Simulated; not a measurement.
# ZnSe: random displacements, part 2 of 2

The task, for ZnSe: see what random moves of the atoms cost.

DFT r2SCAN, scalar-relativistic, plane waves, PAW. The steps go on from the part before.

## Step 8: At rms move = 0.081 Å

The input, input.yaml:

```yaml
crystal:
  lattice:
    - [5.590326182, -0.00584942, 0.03963652]
    - [0.00584942, -5.6826358306, -0.0757486789]
    - [-0.03963652, -0.0757486789, -5.7668274727]
  atoms:
    - { symbol: Zn, position: [-0.0079016783, 0.4896735128, 0.5053770245] }
    - { symbol: Zn, position: [0.5080862717, 0.0067403216, 0.4979468] }
    - { symbol: Zn, position: [0.4929578542, 0.4978596031, 0.011500428] }
    - { symbol: Zn, position: [0.0048973882, 0.0056568544, 0.0005722591] }
    - { symbol: Se, position: [0.7433549024, 0.7400567261, 0.7422041605] }
    - { symbol: Se, position: [0.2492879963, 0.262850287, 0.7542039893] }
    - { symbol: Se, position: [0.2508897773, 0.734227751, 0.2520910118] }
    - { symbol: Se, position: [0.7584274882, 0.262934944, 0.2361043267] }
basis:
  ecutwfc: 500
kpoints:
  mp_grid: { grid: [6, 6, 6] }
hamiltonian:
  xc: r2scan
scf:
  occupations: { method: gaussian, width: 0.05 }
output:
  forces: true
  stress: true
  eigenvalues: true
```

Run with:

```bash
$ dft run input.yaml --threads 2 --pin off --max-ram 5120MiB --backend cpu --events-out ev --progress --plain --runs-dir out
```

Log (excerpt; [...] marks lines left out):

```text
[...]
SCF converged after 9 iterations
Free energy (F): -35221.747780 eV
[...]
E sigma→0 (E₀):  -35221.747780 eV
Fermi energy:    7.332887 eV
[...]
--- Forces (eV/Å), atoms counted from 1 ---
  atom   1  Zn    -0.02979714    -0.44300238     0.13959012
  atom   2  Zn    -0.26331292    -0.01223063     0.15533726
  atom   3  Zn    -0.04096302    -0.40648040     0.53431525
  atom   4  Zn    -0.06718285     0.47753556     0.17981888
  atom   5  Se     0.26403972    -0.45874576    -0.43817172
  atom   6  Se     0.34226538     0.82601113     0.18567401
  atom   7  Se    -0.15796831    -0.88274526    -0.20815734
  atom   8  Se    -0.04707632     0.89966943    -0.54841819
[...]
--- Stress (GPa, compression-positive) ---
        0.632614       1.004609      -1.020122
        1.004609      -0.214359      -1.215934
       -1.020122      -1.215934      -0.570756
  P = ⅓ Tr σ = -0.0508 GPa (-0.508 kbar)
--- Band table (eV; the first three rows and the last of 112) ---
[...]
```

It took 46 s on 2 threads of AMD EPYC 9R45 (Zen 5), shared host; peak memory 1.6 GiB.

## Step 9: rms move = 0.037 Å

The input, input.yaml:

```yaml
crystal:
  lattice:
    - [5.6254255963, 0.1490818639, 0.0430160759]
    - [-0.1490818639, -5.4338365499, 0.1338962473]
    - [-0.0430160759, 0.1338962473, -5.7580447066]
  atoms:
    - { symbol: Zn, position: [-0.0040870589, 0.5003246396, 0.4984404841] }
    - { symbol: Zn, position: [0.5034370232, 0.0023785673, 0.5010434584] }
    - { symbol: Zn, position: [0.498549356, 0.4954862212, -0.0027586499] }
    - { symbol: Zn, position: [0.0022928939, 0.0007459845, 0.0051115246] }
    - { symbol: Se, position: [0.7476971861, 0.753214788, 0.7443895916] }
    - { symbol: Se, position: [0.2438933163, 0.2491294611, 0.7437451898] }
    - { symbol: Se, position: [0.2581305871, 0.7506569343, 0.2551417224] }
    - { symbol: Se, position: [0.7500866962, 0.248063404, 0.254886679] }
basis:
  ecutwfc: 500
kpoints:
  mp_grid: { grid: [6, 6, 6] }
hamiltonian:
  xc: r2scan
scf:
  occupations: { method: gaussian, width: 0.05 }
output:
  forces: true
  stress: true
  eigenvalues: true
```

Run with:

```bash
$ dft run input.yaml --threads 2 --pin off --max-ram 5120MiB --backend cpu --events-out ev --progress --plain --runs-dir out
```

Log (excerpt; [...] marks lines left out):

```text
Warning: RAYON_NUM_THREADS=2 ignored (pool sized by the plan → 2); use --threads N
[...]
[... 4 set-up lines as earlier in the session ...]
[...]
Crystal: 8 atoms, lattice volume = 175.769 Å³
Basis set: ecut = 500 eV, 4461 PW (Γ), exchange–correlation on 180×160×180 points (64 copies of the dense FFT grid, shifted against one another)
Bands: 68, of which v1, the nominal top of the filled ones, is band 56 counted from 1 (55 counted from 0)
[... 2 set-up lines as earlier in the session ...]
k-points: 112 of 216 (time reversal used)
[...]
SCF converged after 9 iterations
Free energy (F): -35221.670540 eV
[...]
E sigma→0 (E₀):  -35221.670540 eV
Fermi energy:    8.039225 eV
[...]
--- Forces (eV/Å), atoms counted from 1 ---
  atom   1  Zn     0.52841564    -0.41693313    -0.42840678
  atom   2  Zn     0.25512482    -0.24329050    -0.53599715
  atom   3  Zn     0.33581119    -0.22925111    -0.29577193
  atom   4  Zn     0.27017952     0.01911369    -0.22394457
  atom   5  Se    -0.14258650     0.23521787    -0.13681106
  atom   6  Se    -0.17327212     0.13952742     0.06833556
  atom   7  Se    -0.68617154     0.37166072     0.70928244
  atom   8  Se    -0.38749362     0.12393120     0.84330486
[...]
--- Stress (GPa, compression-positive) ---
        2.844723      -3.772726      -1.467024
       -3.772726       3.932766       3.347182
       -1.467024       3.347182       1.818982
  P = ⅓ Tr σ = 2.8655 GPa (28.655 kbar)
--- Band table (eV; the first three rows and the last of 112) ---
[...]
```

Wall time 44 s (2 threads of AMD EPYC 9R45 (Zen 5), shared host); peak memory 1.5 GiB.

## Step 10: rms move = 0.343 Å

The input, input.yaml:

```yaml
crystal:
  lattice:
    - [5.6287817605, 0.1123508112, -0.0782656014]
    - [-0.1123508112, -5.3166056656, 0.1841405853]
    - [0.0782656014, 0.1841405853, -5.5066833271]
  atoms:
    - { symbol: Zn, position: [-0.0025064198, 0.5220066482, 0.4945998793] }
    - { symbol: Zn, position: [0.594323299, -0.0264239352, 0.5246226624] }
    - { symbol: Zn, position: [0.5288500401, 0.511203504, -0.0372963526] }
    - { symbol: Zn, position: [0.0026180326, 0.0341022513, 0.0401989605] }
    - { symbol: Se, position: [0.7115974609, 0.7015059285, 0.7278608952] }
    - { symbol: Se, position: [0.2353914117, 0.2547884567, 0.7739493993] }
    - { symbol: Se, position: [0.2631324463, 0.7576142772, 0.2187618401] }
    - { symbol: Se, position: [0.6665937292, 0.2452028692, 0.2573027159] }
basis:
  ecutwfc: 500
kpoints:
  mp_grid: { grid: [6, 6, 6] }
hamiltonian:
  xc: r2scan
scf:
  occupations: { method: gaussian, width: 0.05 }
output:
  forces: true
  stress: true
  eigenvalues: true
```

Run with:

```bash
$ dft run input.yaml --threads 2 --pin off --max-ram 5120MiB --backend cpu --events-out ev --progress --plain --runs-dir out
```

Log (excerpt; [...] marks lines left out):

```text
[...]
SCF converged after 9 iterations
Free energy (F): -35217.381311 eV
[...]
E sigma→0 (E₀):  -35217.381311 eV
Fermi energy:    9.174546 eV
[...]
--- Forces (eV/Å), atoms counted from 1 ---
  atom   1  Zn     1.67420547     1.14453307     1.06816387
  atom   2  Zn    -3.58942140    -2.09598887     1.25041203
  atom   3  Zn    -4.34761870     3.75703297    -5.24876853
  atom   4  Zn    -0.54983622     0.32575905    -0.27542182
  atom   5  Se     5.83853381    -2.37172624     1.20735310
  atom   6  Se    -0.55317575     0.58816664     2.03482464
  atom   7  Se    -1.00241585    -0.04438562    -1.51252995
  atom   8  Se     2.52975068    -1.30338987     1.47595108
[...]
--- Stress (GPa, compression-positive) ---
        8.644578      -3.660451       6.108934
       -3.660451      18.411621      -8.708447
        6.108933      -8.708447      17.895952
  P = ⅓ Tr σ = 14.9841 GPa (149.841 kbar)
--- Band table (eV; the first three rows and the last of 112) ---
[...]
```

Wall time 42 s (2 threads of AMD EPYC 9R45 (Zen 5), shared host); peak memory 1.5 GiB.

## Step 11: At rms move = 0.347 Å

The input, input.yaml:

```yaml
crystal:
  lattice:
    - [5.7145521809, 0.090225191, -0.0088906484]
    - [-0.090225191, -5.6760338559, -0.0281773524]
    - [0.0088906484, -0.0281773524, -5.6799213036]
  atoms:
    - { symbol: Zn, position: [0.0033904823, 0.4738699278, 0.4884189305] }
    - { symbol: Zn, position: [0.4638918833, 0.0435285026, 0.5292832696] }
    - { symbol: Zn, position: [0.5719208674, 0.5159482941, 0.0182932987] }
    - { symbol: Zn, position: [-0.0173116078, 0.0038749239, -0.0595821274] }
    - { symbol: Se, position: [0.7252614692, 0.7055150555, 0.7006940055] }
    - { symbol: Se, position: [0.2836574759, 0.237962602, 0.7268604092] }
    - { symbol: Se, position: [0.2210578259, 0.7205095404, 0.2995514991] }
    - { symbol: Se, position: [0.7481316036, 0.2987911537, 0.2964807149] }
basis:
  ecutwfc: 500
kpoints:
  mp_grid: { grid: [6, 6, 6] }
hamiltonian:
  xc: r2scan
scf:
  occupations: { method: gaussian, width: 0.05 }
output:
  forces: true
  stress: true
  eigenvalues: true
```

Run with:

```bash
$ dft run input.yaml --threads 2 --pin off --max-ram 5120MiB --backend cpu --events-out ev --progress --plain --runs-dir out
```

Log (excerpt; [...] marks lines left out):

```text
[...]
SCF converged after 10 iterations
Free energy (F): -35216.962867 eV
[...]
E sigma→0 (E₀):  -35216.962867 eV
Fermi energy:    7.189472 eV
[...]
--- Forces (eV/Å), atoms counted from 1 ---
  atom   1  Zn     1.95872389    -0.25087987    -3.50325796
  atom   2  Zn     4.99228501     6.47837840     6.08571066
  atom   3  Zn    -1.80485424    -0.34036068    -0.36872209
  atom   4  Zn     0.06044158     0.71725680    -0.62229461
  atom   5  Se     0.58180460    -2.37964314    -0.82408286
  atom   6  Se    -5.89216977    -5.66826227    -6.96660940
  atom   7  Se     2.63606028    -3.19735300     3.19706378
  atom   8  Se    -2.53224706     4.64087748     3.00223473
[...]
--- Stress (GPa, compression-positive) ---
       10.190326       0.160920       4.566193
        0.160921       9.717561       3.938954
        4.566193       3.938954       9.988062
  P = ⅓ Tr σ = 9.9653 GPa (99.653 kbar)
--- Band table (eV; the first three rows and the last of 112) ---
[...]
```

Run time: 51 s. Hardware: 2 threads of AMD EPYC 9R45 (Zen 5), shared host; peak memory 1.6 GiB.

## Step 12: Results of the scan

Collected from the runs (energy zero: the undisturbed cell):

```
rms move (Å)  ΔE (meV/atom)  largest force (eV/Å)  shortest distance (Å)  pressure (GPa)  gap on the mesh (eV)
       0.000            0.0                  0.00                   2.45            -0.1                  1.86
       0.037           40.7                  1.05                   2.31             2.9                  1.74
       0.081           31.1                  1.05                   2.35            -0.1                  1.72
       0.094           34.9                  1.23                   2.33             1.3                  1.78
       0.335          226.6                  3.03                   2.22             2.2                  1.45
       0.343          576.9                  7.78                   1.94            15.0                  1.27
       0.343          577.6                  6.41                   2.00             9.5                  1.02
       0.347          629.2                 10.74                   1.91            10.0                  1.32
       0.418         1065.5                 20.45                   1.75            19.7                  1.57
```

## Step 13: Outcome

This closing draws on all 2 parts.

| quantity | value |
| --- | --- |
| costliest cell | 1065.5 meV/atom at an rms move of 0.418 Å |

**Reading.** The cost runs from 31.1 to 1065.5 meV/atom. Energy over the square of the rms move lies between 2.0 and 29.4 eV/Å² per atom; a harmonic solid under isotropic random moves would keep it roughly constant, while strain and close contacts change it. The gap on the mesh stays between 1.02 and 1.86 eV. Where forces pass 15 eV/Å atoms stand far too close, the PAW spheres overlap strongly and those numbers are rough.
